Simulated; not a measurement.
# MnGa4: tests of the settings

The task, for MnGa4: test the mixing step.

Computed with an electronic-structure code (DFT r2SCAN, scalar-relativistic, plane waves, PAW, unless a step's input says otherwise).

4 further runs of the same task are left out: 3 that didn't finish, 1 set aside as unsound or not needed. Runs told in other sessions of the task aren't counted.

## 1. The system as given

It takes space group Im-3m (No. 229, cubic). The conventional cell has a = 5.544 Å, b = 5.544 Å, c = 5.544 Å, α = 90.00°, β = 90.00°, γ = 90.00°. Mn (site symmetry m-3m) has 8 Ga at 2.40 Å in its first shell of neighbours. Ga (site symmetry -3m) is surrounded by 2 Mn at 2.40 Å.

Coordinates:

```cif
data_structure
_symmetry_space_group_name_H-M 'P 1'
_symmetry_Int_Tables_number 1
_cell_length_a 4.8010
_cell_length_b 4.8010
_cell_length_c 4.8010
_cell_angle_alpha 109.471
_cell_angle_beta 109.471
_cell_angle_gamma 109.471
_cell_volume 85.19
loop_
_atom_site_label
_atom_site_type_symbol
_atom_site_fract_x
_atom_site_fract_y
_atom_site_fract_z
_atom_site_occupancy
Mn1 Mn 0.00000 0.00000 0.00000 1
Ga1 Ga 0.00000 0.00000 0.50000 1
Ga2 Ga 0.00000 0.50000 0.00000 1
Ga3 Ga 0.50000 0.00000 0.00000 1
Ga4 Ga 0.50000 0.50000 0.50000 1
```

Source of the structure: the Materials Project (structure only). It is taken as it stands there.

## 2. The base run, which the others are set against

Contents of input.yaml:

```yaml
crystal:
  lattice:
    - [-2.77186439, 2.77186439, 2.77186439]
    - [2.77186439, -2.77186439, 2.77186439]
    - [2.77186439, 2.77186439, -2.77186439]
  atoms:
    - { symbol: Mn, position: [0.0, 0.0, 0.0], spin: 1.24 }
    - { symbol: Ga, position: [0.0, 0.0, 0.5] }
    - { symbol: Ga, position: [0.0, 0.5, 0.0] }
    - { symbol: Ga, position: [0.5, 0.0, 0.0] }
    - { symbol: Ga, position: [0.5, 0.5, 0.5] }
basis:
  ecutwfc: 500
kpoints:
  mp_grid: { grid: [10, 10, 10] }
hamiltonian:
  xc: r2scan
scf:
  occupations: { method: gaussian, width: 0.1 }
output:
  forces: true
  stress: true
  eigenvalues: true
  populations: true
magnetization:
  spin_polarized: true
```


## 3. Mixing step set to 0.05

Edit input.yaml of step 2 so:

```diff
@@ -6,3 +6,3 @@
   atoms:
-    - { symbol: Mn, position: [0.0, 0.0, 0.0], spin: 1.24 }
+    - { symbol: Mn, position: [0.0, 0.0, 0.0], spin: 1.26 }
     - { symbol: Ga, position: [0.0, 0.0, 0.5] }
@@ -19,2 +19,6 @@
   occupations: { method: gaussian, width: 0.1 }
+  mixing: { beta: 0.05 }
+  max_iter: 120
+  lower_state_search: "off"
+  initial_density: { chi_scale: 0, normalization: atom }
 output:
```

Started as:

```
dft run input.yaml --threads 1 --pin off --max-ram 2560MiB --backend cpu --events-out ev --progress --plain --runs-dir out
```

Output:

```text
Warning: RAYON_NUM_THREADS=1 ignored (pool sized by the plan → 1); use --threads N
Engine: dft, aarch64-unknown-linux-gnu
Pseudopotentials: kind: paw
Pseudopotential: Mn, paw, valence charge 15, recommended cutoff 500 eV (meta_gga), Mn.paw
Pseudopotential: Ga, paw, valence charge 13, recommended cutoff 500 eV (meta_gga), Ga.paw
Functional definition: r2SCAN
  parameter k0 = 0.174
  parameter k1 = 0.065
  parameter a1 = 4.9479
  exchange = r2scan_x(k0 = k0, k1 = k1, a1 = a1)
  correlation = r2scan_c
Crystal: 5 atoms, lattice volume = 85.188 Å³
Basis set: ecut = 500 eV, 2171 PW (Γ), exchange–correlation on 144×144×144 points (64 copies of the dense FFT grid, shifted against one another)
Bands: 41, of which v1, the nominal top of the filled ones, is band 34 counted from 1 (33 counted from 0)
Symmetry: 48 space group operations
Space group: Im-3m (ITA 229), of the structure as read, at distance tolerance 4.4e-5 Å
Magnetic group: BNS 229.140 (UNI 1642), of the structure as read, at distance tolerance 4.4e-5 Å
k-points: 47 of 1000
Non-local potential: Mn, projectors of the file, l = 0: 3, l = 1: 2, l = 2: 3, l = 3: 1
Non-local potential: Ga, projectors of the file, l = 0: 2, l = 1: 2, l = 2: 3, l = 3: 1
PAW form: soft (Blöchl's): semilocal exchange-correlation on the pseudo side does not see the compensation charge
PAW frozen core: Mn, regenerated for the run's functional (the file was generated under x = pbe(κ = 0.804, μ = 0.2195149727645171), c = pbe(β = 0.06672455060314922))
PAW frozen core: Ga, regenerated for the run's functional (the file was generated under x = pbe(κ = 0.804, μ = 0.2195149727645171), c = pbe(β = 0.06672455060314922))
PAW one-centre angular grid: Mn, 590 points (default); XC on 160 Gauss nodes
PAW one-centre angular grid: Ga, 590 points (default); XC on 160 Gauss nodes
Initial density: superposition of atomic densities (neutral atoms: chi_scale 0, normalization atom)
Starting moments: Σ|m| = 1.26 μB on 1 of 5 sites
Initial wavefunctions: pseudopotential atomic-orbital guess
Functional: x = r2scan, c = r2scan; τ floored in thin density (d = 2e-4 eV/Å³)
SCF iter   1: F=-19035.684077 eV  HF=-19068.846972 eV  |F-HF|=3.32e1  |Δ(HF+E_count)|=         —  Δρ=9.37e-2 (↑6.69e-2 ↓9.37e-2)  dr2=3.71e1  dr2_τ=1.49e-1  dr2_m=1.55e-1  M=0.788 μB ∫|m|=1.007 μB  β_m=0.05  ethr=3.10e-3  ⟨swp⟩=5.8  Hψ=13513  notcnv=0  defer=1
preconditioner: auto → Kerker (q_TF=auto, 2.621 Å⁻¹)  [metal: Δε(μ)=0.022 eV  Ē_g=14.361 eV  σ=0.100 eV  W_gap=0.12  n_scr=18 (ndim 8)  ℏωp=30.9 eV  f_vac=0.000  D(μ)=2.51/eV (n_scr^D=18)]
spin=Collinear: Kerker preconditioning applied to the charge; magnetization (m = ρ↑ − ρ↓) channel mixes plain (no charge-response kernel on spin).
SCF iter   2: F=-19046.912146 eV  HF=-19067.450396 eV  |F-HF|=2.05e1  |Δ(HF+E_count)|=    1.40e0  Δρ=7.05e-2 (↑5.26e-2 ↓7.05e-2)  dr2=2.39e1  dr2_τ=2.18e-2  dr2_m=7.91e-2  M=0.857 μB ∫|m|=1.102 μB  β_m=0.05  ethr=3.10e-3  ⟨swp⟩=2.0  Hψ=5466  notcnv=0  defer=199  κ⁻¹=1.0e0(r=1)
SCF iter   3: F=-19064.792412 eV  HF=-19065.964542 eV  |F-HF|=1.17e0  |Δ(HF+E_count)|=    1.49e0  Δρ=3.84e-2 (↑3.84e-2 ↓2.49e-2)  dr2=2.67e0  dr2_τ=1.19e-2  dr2_m=9.98e-2  M=0.744 μB ∫|m|=1.115 μB  β_m=0.05  ethr=3.10e-3  ⟨swp⟩=3.4  Hψ=8123  notcnv=0  defer=199  κ⁻¹=4.5e-5(r=2)
SCF iter   4: F=-19052.372130 eV  HF=-19067.895792 eV  |F-HF|=1.55e1  |Δ(HF+E_count)|=    1.93e0  Δρ=1.04e-1 (↑1.04e-1 ↓6.78e-2)  dr2=1.78e1  dr2_τ=1.14e-1  dr2_m=3.01e-1  M=0.520 μB ∫|m|=0.917 μB  β_m=0.05  ethr=3.10e-3  ⟨swp⟩=3.0  Hψ=8964  notcnv=0  defer=189  κ⁻¹=1.6e-5(r=3)
SCF iter   5: F=-19065.372178 eV  HF=-19065.501806 eV  |F-HF|=1.30e-1  |Δ(HF+E_count)|=    2.39e0  Δρ=1.35e-2 (↑1.35e-2 ↓1.05e-2)  dr2=4.11e-1  dr2_τ=4.34e-2  dr2_m=3.47e-2  M=0.757 μB ∫|m|=1.193 μB  β_m=1.00  ethr=3.10e-3  ⟨swp⟩=4.0  Hψ=9179  notcnv=0  defer=189  κ⁻¹=1.0e-5(r=4)
SCF iter   6: F=-19065.243930 eV  HF=-19065.595391 eV  |F-HF|=3.51e-1  |Δ(HF+E_count)|=   9.36e-2  Δρ=1.54e-2 (↑1.06e-2 ↓1.54e-2)  dr2=6.21e-1  dr2_τ=1.99e-3  dr2_m=6.17e-3  M=0.765 μB ∫|m|=1.316 μB  β_m=1.00  ethr=6.14e-4  ⟨swp⟩=2.0  Hψ=8485  notcnv=0  defer=193  κ⁻¹=8.1e-7(r=5)
SCF iter   7: F=-19065.232672 eV  HF=-19065.586262 eV  |F-HF|=3.54e-1  |Δ(HF+E_count)|=   9.13e-3  Δρ=1.22e-2 (↑1.22e-2 ↓8.15e-3)  dr2=3.93e-1  dr2_τ=7.87e-4  dr2_m=4.35e-3  M=0.808 μB ∫|m|=1.377 μB  β_m=1.00  ethr=6.14e-4  ⟨swp⟩=2.6  Hψ=5190  notcnv=0  defer=193  κ⁻¹=4.7e-7(r=6)
SCF iter   8: F=-19065.584360 eV  HF=-19065.540919 eV  |F-HF|=4.34e-2  |Δ(HF+E_count)|=   4.53e-2  Δρ=3.12e-3 (↑1.96e-3 ↓3.12e-3)  dr2=2.09e-2  dr2_τ=2.89e-4  dr2_m=5.95e-4  M=0.809 μB ∫|m|=1.391 μB  β_m=1.00  ethr=5.87e-4  ⟨swp⟩=2.4  Hψ=6401  notcnv=0  defer=194  κ⁻¹=3.3e-7(r=7)
SCF iter   9: F=-19064.905769 eV  HF=-19065.595852 eV  |F-HF|=6.90e-1  |Δ(HF+E_count)|=   5.49e-2  Δρ=1.51e-2 (↑1.51e-2 ↓1.36e-2)  dr2=8.06e-1  dr2_τ=1.93e-3  dr2_m=5.63e-4  M=0.823 μB ∫|m|=1.402 μB  β_m=0.20  ethr=3.11e-5  ⟨swp⟩=2.5  Hψ=7848  notcnv=0  defer=196
Mixer restart at iter 9: flushing history
spin-set hold released at iteration 9 (site moments contracting): the magnetisation degrees of freedom join the quasi-Newton model from the next iteration; the mixer history was flushed
[... 15 lines left out ...]
SCF iter  25: F=-19065.633166 eV  HF=-19065.633165 eV  |F-HF|=1.60e-6  |Δ(HF+E_count)|=   1.55e-5  Δρ=1.16e-5 (↑1.16e-5 ↓8.35e-6)  dr2=1.04e-7  dr2_τ=3.81e-9  dr2_m=4.22e-8  M=0.867 μB ∫|m|=1.525 μB  β_m=0.20  ethr=1.49e-10  ⟨swp⟩=11.0  Hψ=19012  notcnv=0  κ⁻¹=1.0e-6(r=8)
SCF iter  26: F=-19065.633167 eV  HF=-19065.633166 eV  |F-HF|=6.30e-7  |Δ(HF+E_count)|=   1.68e-6  Δρ=7.96e-6 (↑7.09e-6 ↓7.96e-6)  dr2=4.95e-8  dr2_τ=3.41e-9  dr2_m=2.20e-8  M=0.867 μB ∫|m|=1.526 μB  β_m=0.20  ethr=1.49e-10  ⟨swp⟩=5.1  Hψ=15855  notcnv=0  κ⁻¹=1.0e-6(r=8)
SCF iter  27: F=-19065.633168 eV  HF=-19065.633167 eV  |F-HF|=7.04e-7  |Δ(HF+E_count)|=   6.79e-7  Δρ=5.76e-6 (↑5.29e-6 ↓5.76e-6)  dr2=2.79e-8  dr2_τ=1.22e-9  dr2_m=1.04e-8  M=0.867 μB ∫|m|=1.527 μB  β_m=0.20  ethr=7.38e-11  ⟨swp⟩=5.1  Hψ=15816  notcnv=0  κ⁻¹=1.2e-5(r=8)
SCF iter  28: F=-19065.633168 eV  HF=-19065.633167 eV  |F-HF|=9.38e-7  |Δ(HF+E_count)|=   7.02e-8  Δρ=4.96e-6 (↑4.90e-6 ↓4.96e-6)  dr2=2.40e-8  dr2_τ=9.17e-10  dr2_m=6.32e-9  M=0.867 μB ∫|m|=1.528 μB  β_m=0.20  ethr=4.17e-11  ⟨swp⟩=4.8  Hψ=15064  notcnv=0  κ⁻¹=8.0e-5(r=8)
SCF iter  29: F=-19065.633168 eV  HF=-19065.633167 eV  |F-HF|=9.46e-7  |Δ(HF+E_count)|=   3.04e-7  Δρ=4.55e-6 (↑3.54e-6 ↓4.55e-6)  dr2=1.79e-8  dr2_τ=4.09e-10  dr2_m=3.79e-9  M=0.867 μB ∫|m|=1.529 μB  β_m=0.20  ethr=3.58e-11  ⟨swp⟩=5.1  Hψ=15807  notcnv=0  κ⁻¹=3.0e-5(r=8)
SCF iter  30: F=-19065.633168 eV  HF=-19065.633167 eV  |F-HF|=9.67e-7  |Δ(HF+E_count)|=   3.32e-8  Δρ=4.21e-6 (↑3.26e-6 ↓4.21e-6)  dr2=1.70e-8  dr2_τ=3.36e-10  dr2_m=2.72e-9  M=0.867 μB ∫|m|=1.529 μB  β_m=0.20  ethr=2.67e-11  ⟨swp⟩=4.0  Hψ=12336  notcnv=0  κ⁻¹=2.3e-5(r=8)
SCF iter  31: F=-19065.633168 eV  HF=-19065.633168 eV  |F-HF|=8.23e-7  |Δ(HF+E_count)|=   1.73e-7  Δρ=3.89e-6 (↑3.18e-6 ↓3.89e-6)  dr2=1.46e-8  dr2_τ=2.21e-10  dr2_m=3.23e-9  M=0.867 μB ∫|m|=1.529 μB  β_m=0.20  ethr=2.54e-11  ⟨swp⟩=4.5  Hψ=12770  notcnv=0  κ⁻¹=1.0e-4(r=8)
SCF iter  32: F=-19065.633168 eV  HF=-19065.633168 eV  |F-HF|=7.42e-7  |Δ(HF+E_count)|=   1.09e-7  Δρ=3.52e-6 (↑3.04e-6 ↓3.52e-6)  dr2=1.23e-8  dr2_τ=2.11e-10  dr2_m=3.03e-9  M=0.867 μB ∫|m|=1.529 μB  β_m=0.20  ethr=2.18e-11  ⟨swp⟩=3.4  Hψ=11178  notcnv=0  κ⁻¹=2.3e-4(r=8)
SCF iter  33: F=-19065.633169 eV  HF=-19065.633169 eV  |F-HF|=4.63e-8  |Δ(HF+E_count)|=   8.54e-7  Δρ=1.77e-6 (↑1.77e-6 ↓1.28e-6)  dr2=3.44e-9  dr2_τ=9.70e-11  dr2_m=4.39e-10  M=0.867 μB ∫|m|=1.529 μB  β_m=0.20  ethr=1.83e-11  ⟨swp⟩=5.2  Hψ=15786  notcnv=0  κ⁻¹=7.6e-5(r=8)
SCF iter  34: F=-19065.633169 eV  HF=-19065.633169 eV  |F-HF|=3.82e-8  |Δ(HF+E_count)|=   1.19e-8  Δρ=2.00e-6 (↑2.00e-6 ↓1.05e-6)  dr2=3.55e-9  dr2_τ=7.91e-11  dr2_m=5.84e-10  M=0.867 μB ∫|m|=1.529 μB  ethr=5.13e-12  ⟨swp⟩=3.0  Hψ=10571  notcnv=0
SCF 1 converged in 34 iterations: F = -19065.633169 eV  dr2 = 3.55e-9
this state was not tested for a lower state beside it, because the mixer in use, unlike msr1, does not test its closes by its own steps (another_mixer; see scf.mixing.algorithm and scf.lower_state_search)
SCF converged after 34 iterations
Magnetization: 0.8674 μB (33.9337 up, 33.0663 down)
Absolute magnetization: 1.5218 μB (∫|ρ↑−ρ↓|, with the PAW one-centre terms)
Spin contamination: 0.1528 ħ² per cell (⟨S²⟩ above its minimum at these occupations)
Per-site moments (μB) at R_I (Å): [(1.1445736212185926, 0.990208303254001), (-0.03226091951381512, 0.990208303254001), (-0.03226091951381485, 0.990208303254001), (-0.032260919513815024, 0.990208303254001), (-0.032260919513814844, 0.990208303254001)]
Free energy (F): -19065.633169 eV
Harris-Foulkes:  -19065.633169 eV  (|F-HF|=3.82e-8)
Internal energy: -19065.625395 eV  (E = F + TS)
E sigma→0 (E₀):  -19065.629282 eV
Entropy (-TS):   -0.007774 eV (-1.555 meV/atom)
Fermi energy:    11.010271 eV
--- Per-component energies (eV) ---
  E_band       = -419.863380
  E_kinetic    = 772.120634
  E_local      = -9722.489603  (includes V_loc(G=0)·N_el)
  E_nonlocal   = 1938.437785
  E_hartree    = 4483.469475
  E_xc         = -363.174504
  E_vxc        = -406.042657  (∫ρ·V_xc dr)
  E_paw        = -9313.311764  (= ΣΔE_a)
  E_vpaw       = -1993.332499  (= ΣTr[D̂ρ^β])
  E_aug_tail   = -0.000143  (compensation charges beyond the density's cutoff)
  E_vtau       = 24.504262  (kinetic-family band-sum trace: ∫τ·v_τ [+ j·A + Jᵃ·Aᵃ] dr)
  E_ewald      = -6857.781953
  E_core_change = -2.895323  (= ΣΔE_core)
  E_smearing   = -0.007774  (= −TS)
  E_closure    = -0.000000  (closes the sum)
  Σ components = -19065.633169   (vs F -19065.633169, Δ=0.00e0)
--- Forces (eV/Å), atoms counted from 1 ---
  atom   1  Mn    -0.00000000     0.00000000     0.00000000
  atom   2  Ga     0.00000000     0.00000000    -0.00000000
  atom   3  Ga     0.00000000    -0.00000000     0.00000000
  atom   4  Ga     0.00000000    -0.00000000    -0.00000000
  atom   5  Ga     0.00000000    -0.00000000     0.00000000
  max |Σ_I F_I| component: 3.71e-29 eV/Å
--- Stress (GPa, compression-positive) ---
        0.174935      -0.000000       0.000000
       -0.000000       0.174935       0.000000
        0.000000       0.000000       0.174935
  P = ⅓ Tr σ = 0.1749 GPa (1.749 kbar)
--- Band table (eV; the first three rows and the last of 94) ---
  k-point 0 ↑: bands = ["-71.9153", "-39.4323", "-39.4323", "-39.4323", "-4.7184", "-4.7184", "-4.6212", "-4.6111", "-4.6111", "-4.5433", "-4.5433", "-4.5433", "-4.3770", "-4.3770", "-4.3770", "-4.3673", "-4.3673", "-4.3673", "-4.2359", "-4.2359", "-4.2359", "-4.0843", "-4.0843", "-4.0843", "-0.4255", "6.8656", "6.8656", "6.8656", "8.9860", "8.9860", "9.0650", "9.0650", "9.0650", "9.9744", "9.9744", "9.9744", "12.4634", "12.4634", "12.4634", "14.9427", "15.7539"]
  k-point 1 ↑: bands = ["-71.9153", "-39.4324", "-39.4324", "-39.4323", "-4.7126", "-4.7059", "-4.6119", "-4.6037", "-4.6011", "-4.5461", "-4.5340", "-4.5338", "-4.3809", "-4.3769", "-4.3745", "-4.3731", "-4.3668", "-4.3667", "-4.2423", "-4.2387", "-4.2381", "-4.1020", "-4.0933", "-4.0925", "-0.3230", "6.5154", "6.6737", "6.7915", "8.7222", "8.8616", "8.8825", "9.0297", "9.0919", "10.0926", "10.2091", "10.2519", "12.5726", "12.7372", "12.7595", "15.2977", "15.9861"]
  k-point 2 ↑: bands = ["-71.9153", "-39.4328", "-39.4326", "-39.4323", "-4.6964", "-4.6695", "-4.5891", "-4.5820", "-4.5702", "-4.5541", "-4.5080", "-4.5071", "-4.3924", "-4.3902", "-4.3803", "-4.3736", "-4.3610", "-4.3586", "-4.2618", "-4.2468", "-4.2447", "-4.1522", "-4.1186", "-4.1155", "-0.0157", "5.5786", "6.2800", "6.6145", "8.1895", "8.7160", "8.7633", "8.9443", "8.9996", "10.4644", "10.5902", "10.7962", "13.0005", "13.1677", "13.5002", "16.2149", "16.4744"]
  k-point 46 ↓: bands = ["-70.2712", "-37.7977", "-37.7977", "-37.7977", "-4.6860", "-4.6860", "-4.6860", "-4.5697", "-4.5697", "-4.5697", "-4.4364", "-4.4364", "-4.4364", "-4.3865", "-4.3865", "-4.3865", "-4.3480", "-4.3480", "-4.3480", "-4.2586", "-4.2586", "-4.2120", "-4.0811", "-4.0811", "3.8810", "3.8810", "3.8810", "5.2132", "6.0822", "6.0822", "8.8846", "8.8846", "8.8846", "12.3713", "12.3713", "13.9185", "15.0413", "15.0413", "15.0413", "18.3913", "18.3913"]
--- Löwdin populations: 5 sites ---
  site symbol       q [e]    m [muB]
     0     Mn     14.5264     1.2135
     1     Ga     13.0842    -0.0825
     2     Ga     13.0842    -0.0825
     3     Ga     13.0842    -0.0825
     4     Ga     13.0842    -0.0825
  spilling = 0.002039 (of n_electrons = 67.000000)
```

It took 3 min on 1 thread of Arm Neoverse V1, shared host; peak memory 0.77 GiB.

This run gives -3813.1259 eV/atom at zero smearing, pressure 0.17 GPa and no gap on the mesh. Site moments in spheres: Mn +1.14 μB; cell moment 0.87 μB. The log warns that the state wasn't tested for a lower one.

(Continued in part 2 of 4.)
